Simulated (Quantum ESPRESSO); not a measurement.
Al2Pd under changes of volume

One of the cells (17.107 Å³/atom); the others are scaled copies at fixed shape and fractional positions:

```xyz
3
Lattice="0.0000 2.9495 2.9495 2.9495 0.0000 2.9495 2.9495 2.9495 0.0000" Properties=species:S:1:pos:R:3 pbc="T T T"
Pd    0.0000    0.0000    0.0000
Al    4.4243    4.4243    4.4243
Al    1.4748    1.4748    1.4748
```

The cell comes from a database or a generator and needn't be the stable form of this composition.

```yaml
Program: Quantum ESPRESSO 7.5
Functional: LDA
Potentials_or_basis: GBRV 1.5 LDA
Cutoff: 612 eV
Density_cutoff: 4898 eV
k_mesh: 8 × 8 × 8
Occupations: fermi-dirac, width 0.05 eV
Spin: no spin polarisation
```

```csv
volume (Å³/atom),energy over the lowest point (meV/atom),pressure (GPa)
16.080,6.09,4.2
16.423,0.08,1.3
16.765,0.00,-1.4
17.107,5.17,-3.7
17.449,15.02,-5.8
17.791,29.12,-7.6
18.133,?,?
```

**Question.** What does the run at 18.133 Å³/atom give?

**Answer.** Energy over the lowest point 46.97 meV/atom; pressure -9.3 GPa.

Worked out: A Birch-Murnaghan fit of order 3 (a polynomial in V^(-2/3)) to the other rows has its minimum at 16.60 Å³/atom with B0 = V·E''(V) = 126 GPa and B' = 4.4. It gives 46.97 meV/atom at 18.133 Å³/atom, against the run's 46.97, and -dE/dV = -9.2 GPa, against -9.3.

Energies are extrapolated to zero smearing.

Run times: 7 timed runs behind this (LDA single point; inputs of 3 atoms) needed 11 to 12 s of wall time each (median 12 s), on 2 MPI ranks of Arm Neoverse V2. Launch command: `OMP_NUM_THREADS=1 mpirun -n 2 pw.x -nk 2 -in pw.in > pw.out`. The hosts were shared, so the times are rough.
